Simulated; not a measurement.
# TiPt: response to strain

TiPt is deformed so: equal xy, yz and zx engineering shear strains of +2 %. What stress and forces result, by LAPW, PAW and all-electron datasets made for the crystal?

Computed with an electronic-structure code (DFT PBE, scalar-relativistic, unless a step's input says otherwise).

## (1) The structure to begin with

It takes space group Pm-3m (No. 221, cubic). The conventional cell has a = 3.192 Å, b = 3.192 Å, c = 3.192 Å, α = 90.00°, β = 90.00°, γ = 90.00°. Around Ti (site symmetry m-3m) lie 8 Pt at 2.76 Å. Pt (site symmetry m-3m) has 8 Ti at 2.76 Å as nearest neighbours.

Coordinates:

```xyz
2
Lattice="3.1920 0.0000 0.0000 0.0000 3.1920 0.0000 0.0000 0.0000 3.1920" Properties=species:S:1:pos:R:3 pbc="T T T"
Ti    1.5960    1.5960    1.5960
Pt    0.0000    0.0000    0.0000
```

Atoms are numbered in the order of the input: Ti1, Pt2.

## (2) After the deformation

Space group Pm-3m before, R-3m after.

## (3) All-electron LAPW

input.yaml reads:

```yaml
crystal:
  lattice:
    - [3.192, 0.03192, 0.03192]
    - [0.03192, 3.192, 0.03192]
    - [0.03192, 0.03192, 3.192]
  atoms:
    - { symbol: Ti, position: [0.5, 0.5, 0.5] }
    - { symbol: Pt, position: [0.0, 0.0, 0.0] }
kpoints:
  mp_grid: { grid: [10, 10, 10] }
scf:
  occupations: { method: fermi_dirac, width: 0.05 }
hamiltonian:
  xc: pbe
  pseudopotentials: { kind: all_electron, lapw: { basis_error: 0.0005 } }
output:
  forces: true
  stress: true
  eigenvalues: true
```

On the command line:

```
$ dft run input.yaml --threads 1 --pin off --max-ram 2048MiB --backend cpu --events-out ev --progress --plain --runs-dir out
```

Log (excerpt; [...] marks lines left out):

```text
LAPW: plane waves up to 8.538 Å⁻¹, error target 5.0e-4 eV per atom; small_component_spin mean_spin; Ti in spheres of 1.333 Å, 12 of its electrons in bands, Dirac shells []; Pt in spheres of 1.413 Å, 42 of its electrons in bands, Dirac shells []
[...]
Pseudopotentials: kind: all_electron
Pseudopotential: Ti, LAPW, valence charge 12, Koelling and Harmon's equation, gaussian nucleus
Pseudopotential: Pt, LAPW, valence charge 42, Koelling and Harmon's equation, gaussian nucleus
Functional definition: PBE
[...]
Crystal: 2 atoms, lattice volume = 32.513 Å³
Basis set: ecut = 277.763498147479 eV, 347 PW (Γ), exchange–correlation at level 2
Bands: 33, of which v1, the nominal top of the filled ones, is band 27 counted from 1 (26 counted from 0)
Symmetry: 12 space group operations
Space group: R-3m (ITA 166), of the structure as read, at distance tolerance 3.2e-5 Å
k-points: 116 of 1000
[...]
SCF iter   1: F=—  HF=-524193.166471 eV  |F-HF|=—  |Δ(HF+E_count)|=         —  Δρ=4.65e-2  dr2=8.57e-1  ethr=1.59e-3  ⟨swp⟩=2.0  Hψ=24710  notcnv=0
[...]
the basis was enlarged: its passes take 420.0 KiB over the memory plan, 1 of 1 planned eigensolver slots
[...]
SCF iter  10: F=-524192.226619 eV  HF=-524192.226619 eV  |F-HF|=6.09e-8  |Δ(HF+E_count)|=   5.20e-8  Δρ=9.25e-6  dr2=2.45e-8  ethr=9.95e-10  ⟨swp⟩=2.0  Hψ=11366  notcnv=0
[...]
SCF converged after 10 iterations
Free energy (F): -524192.226619 eV
[...]
E sigma→0 (E₀):  -524192.216107 eV
Entropy (-TS):   -0.021025 eV (-10.513 meV/atom)
Fermi energy:    21.113434 eV
[...]
--- Forces (eV/Å), atoms counted from 1 ---
  atom   1  Ti    -0.00000000    -0.00000000    -0.00000000
  atom   2  Pt    -0.00000000    -0.00000000     0.00000000
[...]
--- Stress (GPa, compression-positive) ---
       -1.792477      -0.910127      -0.910127
       -0.910127      -1.792477      -0.910127
       -0.910127      -0.910127      -1.792477
  P = ⅓ Tr σ = -1.7925 GPa (-17.925 kbar)
--- Band table (eV; the first three rows and the last of 116) ---
[...]
```

Run time: 36 s. Hardware: 1 thread of Intel Xeon Platinum 8375C at 2.90GHz (Ice Lake), shared host.

This run gives: pressure -1.79 GPa; no gap.

## (4) PAW on the default files

Changes to input.yaml since step 3:

```diff
@@ -14,3 +14,3 @@
   xc: pbe
-  pseudopotentials: { kind: all_electron, lapw: { basis_error: 0.0005 } }
+  pseudopotentials: { kind: paw }
 output:
@@ -19 +19,2 @@
   eigenvalues: true
+  efg: { contact_densities: true }
```

On the command line:

```
$ dft run input.yaml --threads 1 --pin off --max-ram 2048MiB --backend cpu --events-out ev --progress --plain --runs-dir out
```

Log (excerpt; [...] marks lines left out):

```text
Pt: output.efg is read without spin–orbit coupling, which moves field gradients at and beside such atoms by some per cent and up to a factor of two; PAW files take it under magnetization.noncollinear and magnetization.spin_orbit
[...]
Pseudopotentials: kind: paw
Pseudopotential: Ti, paw, valence charge 12, recommended cutoff 420 eV (normal)
Pseudopotential: Pt, paw, valence charge 18, recommended cutoff 420 eV (normal)
[... 1 set-up line as earlier in the session ...]
[...]
Crystal: 2 atoms, lattice volume = 32.513 Å³
Basis set: ecut = 420 eV, 631 PW (Γ), exchange–correlation on 48×48×48 points (8 copies of the dense FFT grid, shifted against one another)
Bands: 19, of which v1, the nominal top of the filled ones, is band 15 counted from 1 (14 counted from 0)
[... 2 set-up lines as earlier in the session ...]
k-points: 116 of 1000
[...]
  atom   1  Ti     0.00000000     0.00000000     0.00000000
  atom   2  Pt    -0.00000000    -0.00000000    -0.00000000
[...]
--- Stress (GPa, compression-positive) ---
       -1.774242      -0.911004      -0.911004
       -0.911004      -1.774242      -0.911004
       -0.911004      -0.911004      -1.774242
  P = ⅓ Tr σ = -1.7742 GPa (-17.742 kbar)
--- PAW observables at the nuclei: V_zz in 10²¹ V/m², potentials from the cell's mean, atoms counted from 1 ---
  atom   1  Ti V_zz =    +0.227904   η = 0.0000   by run symmetry: allowed
            electrostatic potential = -2537.613847 V   contact ρ = 56787.720189 e/Å³
  atom   2  Pt V_zz =    -2.567812   η = 0.0000   by run symmetry: allowed
            electrostatic potential = -16121.163357 V   contact ρ = 12084716.440482 e/Å³
--- Band table (eV; the first three rows and the last of 116) ---
  k-point 0: bands = ["-80.3967", "-39.2836", "-34.6028", "-34.6028", "-34.5705", "-15.4500", "-15.4500", "-15.4310", "9.7627", "12.8165", "12.8165", "15.3172", "15.3172", "15.5775", "18.9911", "18.9911", "20.3913", "20.6097", "20.6097"]
[...]
```

It took 5.3 s on 1 thread of Intel Xeon Platinum 8375C at 2.90GHz (Ice Lake), shared host.

Read from it: pressure -1.77 GPa; no gap; Vzz Ti1 0.23 (η = 0.00), Pt2 -2.57 (η = 0.00) (10²¹ V/m²).

## (5) All-electron PAW on datasets made for the crystal

Changes to input.yaml since step 4:

```diff
@@ -14,3 +14,3 @@
   xc: pbe
-  pseudopotentials: { kind: paw }
+  pseudopotentials: { kind: all_electron, datasets: crystal }
 output:
```

On the command line:

```
$ dft run input.yaml --threads 1 --pin off --max-ram 2048MiB --backend cpu --events-out ev --progress --plain --runs-dir out
```

Log (excerpt; [...] marks lines left out):

```text
[...]
band count auto-derived: 13 (N_el = 14.0; filled up to band 7; 11 by the electrons, moments and atoms)
Pt: output.efg is read without spin–orbit coupling, which moves field gradients at and beside such atoms by some per cent and up to a factor of two; PAW files take it under magnetization.noncollinear and magnetization.spin_orbit
[...]
[... 1 set-up line as earlier in the session ...]
Pseudopotential: Ti, paw, valence charge 12, recommended cutoff 260 eV (normal), Koelling and Harmon's equation, gaussian nucleus
Pseudopotential: Pt, paw, valence charge 18, recommended cutoff 260 eV (normal), Koelling and Harmon's equation, gaussian nucleus
[... 1 set-up line as earlier in the session ...]
[...]
Crystal: 2 atoms, lattice volume = 32.513 Å³
Basis set: ecut = 260 eV, 305 PW (Γ), exchange–correlation on 36×36×36 points (8 copies of the dense FFT grid, shifted against one another)
[...]
  atom   1  Ti     0.00000000     0.00000000     0.00000000
  atom   2  Pt    -0.00000000    -0.00000000     0.00000000
[...]
--- Stress (GPa, compression-positive) ---
       -1.788239      -0.910220      -0.910220
       -0.910220      -1.788239      -0.910220
       -0.910220      -0.910220      -1.788239
  P = ⅓ Tr σ = -1.7882 GPa (-17.882 kbar)
  It holds what live shells' own plane waves past their cutoff add
--- PAW observables at the nuclei: V_zz in 10²¹ V/m², potentials from the cell's mean, atoms counted from 1 ---
  atom   1  Ti V_zz =    +0.211608   η = 0.0000   by run symmetry: allowed
            electrostatic potential = -2537.507859 V   contact ρ = 56835.143641 e/Å³
  atom   2  Pt V_zz =    -2.579008   η = 0.0000   by run symmetry: allowed
            electrostatic potential = -16121.247441 V   contact ρ = 12077785.609998 e/Å³
--- Band table (eV; the first three rows and the last of 116) ---
  k-point 0: bands = ["12.5297", "15.5840", "15.5840", "18.0866", "18.0866", "18.3463", "21.7597", "21.7597", "23.1593", "23.3778", "23.3778"]
[...]
```

Run time: 14 s. Hardware: 1 thread of Intel Xeon Platinum 8375C at 2.90GHz (Ice Lake), shared host.

Read from it: pressure -1.79 GPa; no gap; Vzz Ti1 0.21 (η = 0.00), Pt2 -2.58 (η = 0.00) (10²¹ V/m²).

## (6) Side by side

Stress (GPa, compression positive):

```tsv
method	xx	yy	zz	yz	xz	xy
LAPW	-1.79	-1.79	-1.79	-0.91	-0.91	-0.91
PAW	-1.77	-1.77	-1.77	-0.91	-0.91	-0.91
crystal datasets	-1.79	-1.79	-1.79	-0.91	-0.91	-0.91
```

```
          method  pressure (GPa)  Vzz Ti1 (10²¹ V/m²)  Vzz Pt2 (10²¹ V/m²)  SCF cycles, all passes   time
            LAPW           -1.79                    –                    –                      10   36 s
             PAW           -1.77                 0.23                -2.57                       6  5.3 s
crystal datasets           -1.79                 0.21                -2.58                       9   14 s
```

## (7) Outcome

```
                                 quantity                                              value
                                 pressure  LAPW -1.79, PAW -1.77, crystal datasets -1.79 GPa
largest shear or deviatoric stress (LAPW)                                           0.91 GPa
```

What this shows: The largest part of the stress beyond the pressure is 0.91 GPa in size; the atoms are carried along and not relaxed. No run of the undeformed cell stands beside it, so the pressure holds what the given cell had before the change. PAW: stress within 0.02 GPa of LAPW. Crystal datasets: stress within 0.01 GPa of LAPW. Spin-orbit coupling is left out, though the cell holds Pt; in elements this heavy it can shift bands and gaps by tenths of an eV.
